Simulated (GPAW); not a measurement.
# TiSe (P6_3/mmc) in GPAW: a series of runs, part 2 of 2

GPAW 26.7.0. The steps go on from the part before.

## 3. Relaxation of cell and atoms, PBEsol+D3(BJ)

Input file run.py:

```python
from ase import Atoms
from ase.calculators.mixing import SumCalculator
from ase.filters import FrechetCellFilter
from ase.io import write
from ase.optimize import BFGS
from dftd3.ase import DFTD3
from gpaw import GPAW, PW, setup_paths

setup_paths.insert(0, '.')

atoms = Atoms(['Se', 'Se', 'Ti', 'Ti'],
              cell=[[3.559, 0.0, 0.0],
                    [-1.7795, 3.0821844121, 0.0],
                    [0.0, 0.0, 6.22]],
              scaled_positions=[[0.6666666667, 0.3333333333, 0.75],
                                [0.3333333333, 0.6666666667, 0.25],
                                [0.0, 0.0, 0.5],
                                [0.0, 0.0, 0.0]],
              pbc=True)

calc = GPAW(mode=PW(600),
            xc='PBEsol',
            kpts={'size': (6, 6, 3), 'gamma': True},
            occupations={'name': 'fermi-dirac', 'width': 0.05},
            nbands=34,
            convergence={'density': 1e-05, 'forces': 0.0001},
            maxiter=150,
            txt='gpaw.txt')
atoms.calc = SumCalculator([calc, DFTD3(method='pbesol', damping='d3bj')])
opt = BFGS(FrechetCellFilter(atoms), trajectory='relax.traj', logfile='-')
done = opt.run(fmax=0.02, steps=60)
calc.write('gs.gpw')
write('result.traj', atoms)
print('Converged:', done)
print('Cell:', atoms.cell.cellpar().round(4))
print('Volume:', round(atoms.get_volume(), 4))
print(atoms.get_scaled_positions().round(5))
```

Potentials or basis: PAW data sets generated in the run's folder for this functional, pw.

Run with:

```sh
$ gpaw-setup -f PBEsol Se Ti
$ OMP_NUM_THREADS=1 python run.py
```

gpaw.txt:

```text
__  _  _
 | _ |_)|_||  |
 |__||  | ||/\| - 26.7.0

Input parameters:
  mode=PW(ecut=600.0),
  convergence={'density': 1e-05, 'forces': 0.0001},
  kpts=MonkhorstPack(size=(6, 6, 3), gamma=True),
  maxiter=150,
  nbands=34,
  occupations=Occupations(name='fermi-dirac', width=0.05),
  xc=XC(name='PBEsol')

Diagonalizing LCAO Hamiltonian
Converting LCAO to pw mode

            Se

       Ti
         Se

       Ti

Atoms  # Å, Bohr magnetons
|   | symbol |         x |        y |        z |    initial magnetic moments |
|---|--------|-----------|----------|----------|-----------------------------|
| 0 |     Se |  1.779500 | 1.027395 | 4.665000 | ( 0.0000,  0.0000,  0.0000) |
| 1 |     Se | -0.000000 | 2.054790 | 1.555000 | ( 0.0000,  0.0000,  0.0000) |
| 2 |     Ti |  0.000000 | 0.000000 | 3.110000 | ( 0.0000,  0.0000,  0.0000) |
| 3 |     Ti |  0.000000 | 0.000000 | 0.000000 | ( 0.0000,  0.0000,  0.0000) |

Unit cell  # Å
| periodic |         x |        y |        z |  lengths |     angles |
|----------|-----------|----------|----------|----------|------------|
|      yes |  3.559000 | 0.000000 | 0.000000 | 3.559000 |  90.000000 |
|      yes | -1.779500 | 3.082184 | 0.000000 | 3.559000 |  90.000000 |
|      yes |  0.000000 | 0.000000 | 6.220000 | 6.220000 | 120.000000 |

Number of symmetries: 12
Symmetry operations  # r_c * U_cc + t_c -> r_c
|    | kind |            matrix            |
|----|------|------------------------------|
|  0 |  σ   |  1, 1, 0,  0,-1, 0,  0, 0, 1 |
|  1 |  S6  |  1, 1, 0, -1, 0, 0,  0, 0,-1 |
|  2 |  E   |  1, 0, 0,  0, 1, 0,  0, 0, 1 |
|  3 |  C2  |  1, 0, 0, -1,-1, 0,  0, 0,-1 |
|  4 |  C2  |  0, 1, 0,  1, 0, 0,  0, 0,-1 |
|  5 |  C3  |  0, 1, 0, -1,-1, 0,  0, 0, 1 |
|  6 |  S6  |  0,-1, 0,  1, 1, 0,  0, 0,-1 |
|  7 |  σ   |  0,-1, 0, -1, 0, 0,  0, 0, 1 |
|  8 |  σ   | -1, 0, 0,  1, 1, 0,  0, 0, 1 |
|  9 |  i   | -1, 0, 0,  0,-1, 0,  0, 0,-1 |
| 10 |  C3  | -1,-1, 0,  1, 0, 0,  0, 0, 1 |
| 11 |  C2  | -1,-1, 0,  0, 1, 0,  0, 0,-1 |
[... 220 lines left out ...]
Atoms  # Å, Bohr magnetons
|   | symbol |         x |        y |         z |    initial magnetic moments |
|---|--------|-----------|----------|-----------|-----------------------------|
| 0 |     Se |  1.773652 | 1.024018 |  4.665107 | ( 0.0000,  0.0000,  0.0000) |
| 1 |     Se | -0.000000 | 2.048036 |  1.555036 | ( 0.0000,  0.0000,  0.0000) |
| 2 |     Ti | -0.000000 | 0.000000 |  3.110071 | ( 0.0000,  0.0000,  0.0000) |
| 3 |     Ti |  0.000000 | 0.000000 | -0.000000 | ( 0.0000,  0.0000,  0.0000) |

Unit cell  # Å
| periodic |         x |        y |        z |  lengths |     angles |
|----------|-----------|----------|----------|----------|------------|
|      yes |  3.547303 | 0.000000 | 0.000000 | 3.547303 |  90.000000 |
|      yes | -1.773652 | 3.072055 | 0.000000 | 3.547303 |  90.000000 |
|      yes |  0.000000 | 0.000000 | 6.220142 | 6.220142 | 120.000000 |

Number of symmetries: 12
Symmetry operations  # r_c * U_cc + t_c -> r_c
|    | kind |            matrix            |
|----|------|------------------------------|
|  0 |  σ   |  1, 1, 0,  0,-1, 0,  0, 0, 1 |
|  1 |  S6  |  1, 1, 0, -1, 0, 0,  0, 0,-1 |
|  2 |  E   |  1, 0, 0,  0, 1, 0,  0, 0, 1 |
|  3 |  C2  |  1, 0, 0, -1,-1, 0,  0, 0,-1 |
|  4 |  C2  |  0, 1, 0,  1, 0, 0,  0, 0,-1 |
|  5 |  C3  |  0, 1, 0, -1,-1, 0,  0, 0, 1 |
|  6 |  S6  |  0,-1, 0,  1, 1, 0,  0, 0,-1 |
|  7 |  σ   |  0,-1, 0, -1, 0, 0,  0, 0, 1 |
|  8 |  σ   | -1, 0, 0,  1, 1, 0,  0, 0, 1 |
|  9 |  i   | -1, 0, 0,  0,-1, 0,  0, 0,-1 |
| 10 |  C3  | -1,-1, 0,  1, 0, 0,  0, 0, 1 |
| 11 |  C2  | -1,-1, 0,  0, 1, 0,  0, 0,-1 |
[... 193 lines left out ...]
Stress tensor  # eV/Ang^3
|         x |         y |         z |
|-----------|-----------|-----------|
|  0.019331 | -0.000000 |  0.000000 |
| -0.000000 |  0.019331 | -0.000000 |
|  0.000000 | -0.000000 | -0.037595 |

Forces  # eV/Ang
|       x |        y |        z |
|---------|----------|----------|
| 0.00000 |  0.00000 | -0.00001 |  # Se   0
| 0.00000 | -0.00000 |  0.00001 |  # Se   1
| 0.00000 |  0.00000 |  0.00000 |  # Ti   2
| 0.00000 | -0.00000 |  0.00000 |  # Ti   3

Interpolating wave functions to new cell

            Se

       Ti
         Se

       Ti

Atoms  # Å, Bohr magnetons
|   | symbol |         x |        y |        z |    initial magnetic moments |
|---|--------|-----------|----------|----------|-----------------------------|
| 0 |     Se |  1.687150 | 0.974076 | 4.691291 | ( 0.0000,  0.0000,  0.0000) |
| 1 |     Se | -0.000000 | 1.948152 | 1.563765 | ( 0.0000,  0.0000,  0.0000) |
| 2 |     Ti | -0.000000 | 0.000000 | 3.127528 | ( 0.0000,  0.0000,  0.0000) |
| 3 |     Ti | -0.000000 | 0.000000 | 0.000000 | ( 0.0000,  0.0000,  0.0000) |

Unit cell  # Å
| periodic |         x |        y |         z |  lengths |     angles |
|----------|-----------|----------|-----------|----------|------------|
|      yes |  3.374299 | 0.000000 | -0.000000 | 3.374299 |  90.000000 |
|      yes | -1.687150 | 2.922229 |  0.000000 | 3.374299 |  90.000000 |
|      yes | -0.000000 | 0.000000 |  6.255057 | 6.255057 | 120.000000 |
[... 461 lines left out ...]
Stress tensor  # eV/Ang^3
|         x |         y |         z |
|-----------|-----------|-----------|
| -0.039995 |  0.000000 | -0.000000 |
|  0.000000 | -0.039995 |  0.000000 |
| -0.000000 |  0.000000 | -0.112679 |

Forces  # eV/Ang
|        x |       y |        z |
|----------|---------|----------|
| -0.00000 | 0.00000 |  0.00001 |  # Se   0
|  0.00000 | 0.00000 | -0.00001 |  # Se   1
|  0.00000 | 0.00000 |  0.00000 |  # Ti   2
|  0.00000 | 0.00000 |  0.00000 |  # Ti   3

Interpolating wave functions to new cell

            Se

       Ti
         Se
[... 417 lines left out ...]
SCF iterations
|iter     | |      energy | eigst |  dens |force |
|---------|-|-------------|-------|-------|------|
|iter:   1| |  -26.881684 | -0.05 |       |      |
|iter:   2| |  -26.876123 | -2.63 | -1.62 |      |
|iter:   3| |  -26.820290 | -2.81 | -1.65 |      |
|iter:   4| |  -26.820030 | -3.24 | -2.27 |      |
|iter:   5| |  -26.818027c| -3.81 | -2.48 |      |
|iter:   6| |  -26.817945c| -5.22 | -2.79 |      |
|iter:   7| |  -26.817734c| -5.31 | -2.87 |      |
|iter:   8| |  -26.817736c| -6.88 | -3.67 |      |
|iter:   9| |  -26.817737c| -7.89c| -4.28 |      |
|iter:  10| |  -26.817737c| -8.30c| -5.06c|      |
|iter:  11| |  -26.817737c| -9.12c| -5.83c|-3.91 |
|iter:  12| |  -26.817737c| -9.80c| -6.37c|-4.54c|

Converged in 12 steps
Energy contributions relative to reference atoms: (reference = -178512.158506)

Energy contributions:
  Kinetic:          41.466659
  Coulomb:         -35.957796
  Zero:             -0.133103
  External:          0.000000
  Xc:              -32.183426
  Entropy:          -0.020142
  Spinorbit:         0.000000
  ----------------------------
  Free energy:     -26.827808
  Extrapolated:    -26.817737
[... 528 lines left out ...]
Stress tensor  # eV/Ang^3
|         x |         y |         z |
|-----------|-----------|-----------|
| -0.035035 |  0.000000 |  0.000000 |
|  0.000000 | -0.035035 |  0.000000 |
|  0.000000 |  0.000000 | -0.033920 |

Forces  # eV/Ang
|       x |        y |        z |
|---------|----------|----------|
| 0.00000 |  0.00000 |  0.00001 |  # Se   0
| 0.00000 | -0.00000 | -0.00001 |  # Se   1
| 0.00000 |  0.00000 |  0.00000 |  # Ti   2
| 0.00000 |  0.00000 |  0.00000 |  # Ti   3

Interpolating wave functions to new cell

            Se

       Ti
         Se
[... 233 lines left out ...]
Forces  # eV/Ang
|        x |        y |        z |
|----------|----------|----------|
|  0.00000 | -0.00000 |  0.00000 |  # Se   0
| -0.00000 |  0.00000 | -0.00000 |  # Se   1
|  0.00000 |  0.00000 |  0.00000 |  # Ti   2
|  0.00000 | -0.00000 |  0.00000 |  # Ti   3

# Writing to gs.gpw (mode='')
```

Results:

| Item | Value |
| --- | --- |
| Free energy | -29.0489 eV |
| Relaxed volume | 15.83 Å³/atom |
| Relaxed cell | a = 3.307 Å, b = 3.307 Å, c = 6.687 Å, α = 90.00°, β = 90.00°, γ = 120.00° |
| Space group after relaxing (to 0.05 Å) | P6_3/mmc (No. 194) |
| Energy gained by relaxing | 89.2 meV/atom |
| Ionic steps | 9 |
| Pressure after relaxing | 0.0 GPa |
| Band gap on the k mesh | none (metal or under the smearing width) |
| Dispersion energy per atom | -0.562 eV |

Step by step:
```
step  energy change (eV)  largest force (eV/Å)  pressure (GPa)  volume (Å³)
   1              0.0000                0.0000           -5.75        68.23
   2             -0.0222                0.0000           -5.09        67.78
   3             -0.1690                0.0000            6.66        61.68
   4             -0.1955                0.0000            4.35        62.57
   5             -0.2632                0.0000            1.00        63.75
   6             -0.3442                0.0000           -1.91        64.47
   7             -0.3564                0.0000           -1.20        63.87
   8             -0.3571                0.0000           -0.23        63.43
   9             -0.3569                0.0000            0.00        63.34
```

Final structure:
```
CELL_PARAMETERS angstrom
3.30701 0.00000 0.00000
-1.65351 2.86396 0.00000
0.00000 0.00000 6.68729
ATOMIC_POSITIONS crystal
Se 0.66667 0.33333 0.75000
Se 0.33333 0.66667 0.25000
Ti 0.00000 0.00000 0.50000
Ti 0.00000 0.00000 0.00000
```

Caveat: the real-space grid changes only in steps as the cell moves; pairwise dispersion overbinds metals, which lowers pressure and volume.

## 4. Relaxation of cell and atoms, PBEsol+D3(BJ)+ATM

run.py, as its differences from that of step 3:

```diff
@@ -28,3 +28,3 @@
             txt='gpaw.txt')
-atoms.calc = SumCalculator([calc, DFTD3(method='pbesol', damping='d3bj')])
+atoms.calc = SumCalculator([calc, DFTD3(damping='d3bj', params_tweaks=dict(method='pbesol', atm=True))])
 opt = BFGS(FrechetCellFilter(atoms), trajectory='relax.traj', logfile='-')
```

Potentials or basis: PAW data sets generated in the run's folder for this functional, pw.

Run with:

```sh
$ gpaw-setup -f PBEsol Se Ti
$ OMP_NUM_THREADS=1 python run.py
```

gpaw.txt:

```text
__  _  _
 | _ |_)|_||  |
 |__||  | ||/\| - 26.7.0

Input parameters:
  mode=PW(ecut=600.0),
  convergence={'density': 1e-05, 'forces': 0.0001},
  kpts=MonkhorstPack(size=(6, 6, 3), gamma=True),
  maxiter=150,
  nbands=34,
  occupations=Occupations(name='fermi-dirac', width=0.05),
  xc=XC(name='PBEsol')

Diagonalizing LCAO Hamiltonian
Converting LCAO to pw mode

            Se

       Ti
         Se

       Ti

Atoms  # Å, Bohr magnetons
|   | symbol |         x |        y |        z |    initial magnetic moments |
|---|--------|-----------|----------|----------|-----------------------------|
| 0 |     Se |  1.779500 | 1.027395 | 4.665000 | ( 0.0000,  0.0000,  0.0000) |
| 1 |     Se | -0.000000 | 2.054790 | 1.555000 | ( 0.0000,  0.0000,  0.0000) |
| 2 |     Ti |  0.000000 | 0.000000 | 3.110000 | ( 0.0000,  0.0000,  0.0000) |
| 3 |     Ti |  0.000000 | 0.000000 | 0.000000 | ( 0.0000,  0.0000,  0.0000) |

Unit cell  # Å
| periodic |         x |        y |        z |  lengths |     angles |
|----------|-----------|----------|----------|----------|------------|
|      yes |  3.559000 | 0.000000 | 0.000000 | 3.559000 |  90.000000 |
[... 1419 lines left out ...]

Energy contributions:
  Kinetic:          40.845445
  Coulomb:         -35.471858
  Zero:             -0.130437
  External:          0.000000
  Xc:              -32.058019
  Entropy:          -0.019494
  Spinorbit:         0.000000
  ----------------------------
  Free energy:     -26.834364
  Extrapolated:    -26.824617
[... 53 lines left out ...]
       Ti

Atoms  # Å, Bohr magnetons
|   | symbol |         x |         y |        z |    initial magnetic moments |
|---|--------|-----------|-----------|----------|-----------------------------|
| 0 |     Se |  1.660067 |  0.958440 | 5.029058 | ( 0.0000,  0.0000,  0.0000) |
| 1 |     Se | -0.000000 |  1.916881 | 1.676352 | ( 0.0000,  0.0000,  0.0000) |
| 2 |     Ti | -0.000000 |  0.000000 | 3.352705 | ( 0.0000,  0.0000,  0.0000) |
| 3 |     Ti |  0.000000 | -0.000000 | 0.000000 | ( 0.0000,  0.0000,  0.0000) |

Unit cell  # Å
| periodic |         x |        y |         z |  lengths |     angles |
|----------|-----------|----------|-----------|----------|------------|
|      yes |  3.320135 | 0.000000 | -0.000000 | 3.320135 |  90.000000 |
|      yes | -1.660067 | 2.875321 |  0.000000 | 3.320135 |  90.000000 |
|      yes | -0.000000 | 0.000000 |  6.705410 | 6.705410 | 120.000000 |
[... 233 lines left out ...]
       Ti

Atoms  # Å, Bohr magnetons
|   | symbol |         x |         y |        z |    initial magnetic moments |
|---|--------|-----------|-----------|----------|-----------------------------|
| 0 |     Se |  1.658172 |  0.957346 | 5.022477 | ( 0.0000,  0.0000,  0.0000) |
| 1 |     Se | -0.000000 |  1.914692 | 1.674158 | ( 0.0000,  0.0000,  0.0000) |
| 2 |     Ti | -0.000000 |  0.000000 | 3.348318 | ( 0.0000,  0.0000,  0.0000) |
| 3 |     Ti |  0.000000 | -0.000000 | 0.000000 | ( 0.0000,  0.0000,  0.0000) |

Unit cell  # Å
| periodic |         x |        y |         z |  lengths |     angles |
|----------|-----------|----------|-----------|----------|------------|
|      yes |  3.316343 | 0.000000 | -0.000000 | 3.316343 |  90.000000 |
|      yes | -1.658172 | 2.872038 |  0.000000 | 3.316343 |  90.000000 |
|      yes | -0.000000 | 0.000000 |  6.696635 | 6.696635 | 120.000000 |
[... 210 lines left out ...]
Stress tensor  # eV/Ang^3
|         x |         y |         z |
|-----------|-----------|-----------|
| -0.029744 |  0.000000 |  0.000000 |
|  0.000000 | -0.029744 |  0.000000 |
|  0.000000 |  0.000000 | -0.029490 |

Forces  # eV/Ang
|        x |       y |        z |
|----------|---------|----------|
| -0.00000 | 0.00000 | -0.00000 |  # Se   0
|  0.00000 | 0.00000 |  0.00000 |  # Se   1
|  0.00000 | 0.00000 |  0.00000 |  # Ti   2
| -0.00000 | 0.00000 |  0.00000 |  # Ti   3

# Writing to gs.gpw (mode='')
```

stdout:

```text
Step          Energy          fmax
BFGS:    0      -28.514967        0.838362
BFGS:    1      -28.533386        0.786373
BFGS:    2      -28.679101        1.374323
BFGS:    3      -28.703417        1.179410
BFGS:    4      -28.794939        0.507675
BFGS:    5      -28.845569        0.165036
BFGS:    6      -28.848045        0.063007
BFGS:    7      -28.847767        0.001275
Converged: True
Cell: [  3.3163   3.3163   6.6966  90.      90.     120.    ]
Volume: 63.7832
[[0.66667 0.33333 0.75   ]
 [0.33333 0.66667 0.25   ]
 [0.      0.      0.5    ]
 [0.      0.      0.     ]]
```

Results:

```
Free energy                            : -28.8573 eV
Relaxed volume                         : 15.95 Å³/atom
Relaxed cell                           : a = 3.316 Å, b = 3.316 Å, c = 6.697 Å, α = 90.00°, β = 90.00°, γ = 120.00°
Space group after relaxing (to 0.05 Å) : P6_3/mmc (No. 194)
Energy gained by relaxing              : 83.2 meV/atom
Ionic steps                            : 8
Pressure after relaxing                : 0.0 GPa
Band gap on the k mesh                 : none (metal or under the smearing width)
Dispersion energy per atom             : -0.510 eV
```

The path:
```csv
step,energy change (eV),largest force (eV/Å),pressure (GPa),volume (Å³)
1,0.0000,0.0000,-4.97,68.23
2,-0.0184,0.0000,-4.40,67.84
3,-0.1641,0.0000,6.55,62.04
4,-0.1885,0.0000,4.78,62.72
5,-0.2800,0.0000,0.46,64.20
6,-0.3306,0.0000,-1.33,64.48
7,-0.3331,0.0000,-0.52,64.01
8,-0.3328,0.0000,0.00,63.78
```

Final structure:
```cif
data_structure
_symmetry_space_group_name_H-M 'P 1'
_symmetry_Int_Tables_number 1
_cell_length_a 3.3163
_cell_length_b 3.3163
_cell_length_c 6.6966
_cell_angle_alpha 90.000
_cell_angle_beta 90.000
_cell_angle_gamma 120.000
_cell_volume 63.78
loop_
_atom_site_label
_atom_site_type_symbol
_atom_site_fract_x
_atom_site_fract_y
_atom_site_fract_z
_atom_site_occupancy
Se1 Se 0.66667 0.33333 0.75000 1
Se2 Se 0.33333 0.66667 0.25000 1
Ti1 Ti 0.00000 0.00000 0.50000 1
Ti2 Ti 0.00000 0.00000 0.00000 1
```

Caveat: the real-space grid changes only in steps as the cell moves; pairwise dispersion overbinds metals, which lowers pressure and volume.

## 5. Relaxation of cell and atoms, PBEsol+D4

run.py, as its differences from that of step 4:

```diff
@@ -5,3 +5,3 @@
 from ase.optimize import BFGS
-from dftd3.ase import DFTD3
+from dftd4.ase import DFTD4
 from gpaw import GPAW, PW, setup_paths
@@ -28,3 +28,3 @@
             txt='gpaw.txt')
-atoms.calc = SumCalculator([calc, DFTD3(damping='d3bj', params_tweaks=dict(method='pbesol', atm=True))])
+atoms.calc = SumCalculator([calc, DFTD4(method='pbesol')])
 opt = BFGS(FrechetCellFilter(atoms), trajectory='relax.traj', logfile='-')
```

Run with:

```sh
$ gpaw-setup -f PBEsol Se Ti
$ OMP_NUM_THREADS=1 python run.py
```

The run converged. Its results:

```
Free energy                            : -27.7344 eV
Relaxed volume                         : 16.24 Å³/atom
Relaxed cell                           : a = 3.342 Å, b = 3.342 Å, c = 6.717 Å, α = 90.00°, β = 90.00°, γ = 120.00°
Space group after relaxing (to 0.05 Å) : P6_3/mmc (No. 194)
Energy gained by relaxing              : 69.2 meV/atom
Ionic steps                            : 7
Pressure after relaxing                : 0.1 GPa
Band gap on the k mesh                 : none (metal or under the smearing width)
Dispersion energy per atom             : -0.222 eV
```

The path:
| step | energy change (eV) | largest force (eV/Å) | pressure (GPa) | volume (Å³) |
| --- | --- | --- | --- | --- |
| 1 | 0.0000 | 0.0000 | -2.70 | 68.23 |
| 2 | -0.0107 | 0.0000 | -2.42 | 68.02 |
| 3 | -0.1918 | 0.0000 | 4.70 | 63.54 |
| 4 | -0.2058 | 0.0001 | 5.90 | 62.81 |
| 5 | -0.2310 | 0.0000 | 5.06 | 62.99 |
| 6 | -0.2737 | 0.0001 | 0.92 | 64.51 |
| 7 | -0.2768 | 0.0001 | 0.09 | 64.96 |

Final structure:
```xyz
4
Lattice="3.3417 0.0000 0.0000 -1.6708 2.8940 0.0000 0.0000 0.0000 6.7169" Properties=species:S:1:pos:R:3 pbc="T T T"
Se    1.6708    0.9647    5.0377
Se    0.0000    1.9293    1.6792
Ti    0.0000    0.0000    3.3585
Ti    0.0000    0.0000    0.0000
```

Levels at points of the mesh, in eV from the Fermi level:
```
           k point  band 14  band 15  band 16  band 17  band 18  band 19  band 20  band 21  band 22  band 23
(0.00, 0.00, 0.00)    -2.98    -2.06    -0.65    -0.65    -0.13    -0.13     0.13     0.13     1.25     1.25
(0.50, 0.00, 0.00)    -4.63    -3.87    -2.47    -1.87    -0.91     0.71     1.82     1.95     1.99     2.09
(0.50, 0.50, 0.00)    -4.63    -3.87    -2.47    -1.87    -0.91     0.71     1.82     1.95     1.99     2.09
```

Caveat: the real-space grid changes only in steps as the cell moves; pairwise dispersion overbinds metals, which lowers pressure and volume.

## 6. Summary

```csv
level,gap on the mesh (eV),pressure (GPa),relaxed volume (Å³/atom)
PBEsol+D3,none,-0.1,16.18
PBEsol+D3(BJ),none,0.0,15.83
PBEsol+D3(BJ)+ATM,none,0.0,15.95
PBEsol+D4,none,0.1,16.24
```

Alike in all rows: task relaxation of cell and atoms; potentials or basis PAW data sets generated in the run's folder for this functional, pw; no spin polarisation; cell relaxed; k mesh 6 × 6 × 3; cutoff (eV) 600; smearing fermi-dirac 0.05 eV.

Caveats: the real-space grid changes only in steps as the cell moves; pairwise dispersion overbinds metals, which lowers pressure and volume.

Total energies depend on the potentials used, so only differences within one code and one set of settings carry meaning.
